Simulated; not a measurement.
This script for a comparison of magnetic orders of GdHSe, space group P-6m2 with the DFT code, driven from Python holds a mistake.

`gdhse.py`:
```python
import dft as az
import numpy as np


def count_gap(report):
    # lowest empty less highest filled band, counting bands; zero where they overlap
    return max(report.get("gap_by_band_count_ev") or 0.0, 0.0)

CELL = [
    [3.88652, 0.0, 0.0],
    [-1.94326, 3.36582, 0.0],
    [0.0, 0.0, 7.90139],
]
ATOMS = [
    ("Gd", [0.0, 0.0, 0.0]),
    ("H", [1 / 3, 2 / 3, 0.0]),
    ("Se", [2 / 3, 1 / 3, 0.25]),
    ("Gd", [0.0, 0.0, 0.5]),
    ("H", [1 / 3, 2 / 3, 0.5]),
    ("Se", [2 / 3, 1 / 3, 0.75]),
]


def with_moments(moments):
    crystal = az.Crystal(lattice=az.Lattice.of(CELL))
    for (symbol, position), moment in zip(ATOMS, moments):
        crystal = crystal.atom(symbol, position, moment=moment or None)
    return crystal

orders = {
    "FM": [5.6, 0, 0, 5.6, 0, 0],
    "AFM": [5.6, 0, 0, -5.6, 0, 0],
}

rows = []
for label, moments in orders.items():
    calculation = (
        with_moments(moments).calculation()
        .functional("pbesol")
        .basis(450)
        .occupations(az.OccupationsMethod.FERMI_DIRAC)
        .kpoints(8, 8, 4, center="gamma")
        .scf(max_iterations=4)
        .spin("collinear")
        .band_table()
    )
    report = calculation.run(threads=1).report
    rows.append((label, report["free_energy_ev"], report["magnetization_mub"], report["absolute_magnetization_mub"], max(abs(m) for m in report["site_moments_mub"]), count_gap(report)))
    print(label, "site moments:", [round(m, 2) for m in report["site_moments_mub"]])

plain = (
    with_moments([0] * len(ATOMS)).calculation()
    .functional("pbesol")
    .basis(450)
    .occupations(az.OccupationsMethod.FERMI_DIRAC)
    .kpoints(8, 8, 4, center="gamma")
    .scf(max_iterations=4)
    .band_table()
)
report = plain.run(threads=1).report
rows.append(("NM", report["free_energy_ev"], 0.0, 0.0, 0.0, count_gap(report)))

lowest = min(row[1] for row in rows)
rows = [(row[0], 1000 * (row[1] - lowest) / 2, *row[2:]) for row in sorted(rows, key=lambda row: row[1])]
print("         order  meV/magnetic atom         net muB    absolute muB  largest site muB  gap by band count eV")
for row in rows:
    print(f"{str(row[0]):>14s}  {row[1]:17.2f}  {row[2]:14.3f}  {row[3]:14.3f}  {row[4]:16.3f}  {row[5]:20.3f}")
print("lowest of these starts:", rows[0][0])
```

```console
$ python gdhse.py
DeckWarning: where an SCF of this run starts from atoms to list the orders of its open shells, Gd (sites 0, 3, from 0) starts with 6.64 μB on its 4f shell, in the place of the 5.60 μB that the deck gives it: an open f shell starts with all that it can hold by Hund's first rule. To start from spheres of the given moment, type scf.initial_density.shell_occupations: []
Traceback (most recent call last):
  File "gdhse.py", line 47, in <module>
    report = calculation.run(threads=1).report
             ~~~~~~~~~~~~~~~^^^^^^^^^^^
  ...
dft.NonConvergedError: did not converge after 4 iterations: dr2 = 1.53e-1 (threshold 1.00e-7), under the density mixer `msr1`, which `scf.mixing.algorithm: auto` chose by the deck's other keys (type `scf.mixing.algorithm: msr1` to keep it); raise `scf.max_iter`, which need not help a stalled SCF, or adjust the mixing (`scf.mixing`) or, under a smearing, its width (`scf.occupations.width`, in either direction: another width is another result); this SCF holds its density and magnetisation to the symmetry operations that it keeps, and cannot end on a state that breaks one of them: if the state sought breaks one, re-run with `crystal.symmetry.detect: false`, without `crystal.symmetry.time_reversal: true`, on a non-collinear deck whose state breaks time reversal, with `crystal.symmetry.time_reversal: false` beside it (there exact exchange or a DFT+U term alone can polarise the run; a magnetic state wants starting moments), where the deck allows it (that run may end on another state, and need not converge either); the iterations of this SCF solved its open shells (`scf.mixing.spin_hold`): under `scf.lower_state_search: off` none does, but the run then seeks no lower state either and [...]
$ echo $?
1
```
(Warnings from the package without file and line, shortened; library frames cut from the traceback.)

Find the fault and give the corrected script.

The fault: the SCF is allowed too few iterations. The correction:

```diff
--- before
+++ after
@@ -42,3 +42,2 @@
         .kpoints(8, 8, 4, center="gamma")
-        .scf(max_iterations=4)
         .spin("collinear")
@@ -56,3 +55,2 @@
     .kpoints(8, 8, 4, center="gamma")
-    .scf(max_iterations=4)
     .band_table()
```

After the fix:

```console
$ python gdhse.py
DeckWarning: where an SCF of this run starts from atoms to list the orders of its open shells, Gd (sites 0, 3, from 0) starts with 6.64 μB on its 4f shell, in the place of the 5.60 μB that the deck gives it: an open f shell starts with all that it can hold by Hund's first rule. To start from spheres of the given moment, type scf.initial_density.shell_occupations: []
FM site moments: [6.78, -0.01, -0.03, 6.78, -0.01, -0.03]
DeckWarning: where an SCF of this run starts from atoms to list the orders of its open shells, Gd (site 0, from 0) starts with 6.64 μB on its 4f shell, in the place of the 5.60 μB that the deck gives it: an open f shell starts with all that it can hold by Hund's first rule. To start from spheres of the given moment, type scf.initial_density.shell_occupations: []
DeckWarning: where an SCF of this run starts from atoms to list the orders of its open shells, Gd (site 3, from 0) starts with -6.64 μB on its 4f shell, in the place of the -5.60 μB that the deck gives it: an open f shell starts with all that it can hold by Hund's first rule. To start from spheres of the given moment, type scf.initial_density.shell_occupations: []
AFM site moments: [6.78, -0.01, 0.0, -6.78, 0.01, -0.0]
         order  meV/magnetic atom         net muB    absolute muB  largest site muB  gap by band count eV
           AFM               0.00           0.000          14.143             6.775                 1.371
            FM               3.81          13.994          14.171             6.777                 0.483
            NM            7399.85           0.000           0.000             0.000                 0.000
lowest of these starts: AFM
```
(Warnings from the package without file and line.)

Notes:
- Open f shells: without a Hubbard U, without spin-orbit coupling; the state reached hangs on the start and needn't be the lowest.
- A gap by band count of zero or less means overlapping bands, a metal.
- The structure comes from a database of computed cells and needn't be a stable or known phase.
- Levels are Kohn-Sham eigenvalues on this mesh, without spin-orbit coupling.
- Each row is the state reached from that start at the given structure, not necessarily the lowest of its order; other orders weren't tried.
- The whole script took 91 s on 1 thread of Arm Neoverse V1, on a shared host, peak memory 0.58 GiB.
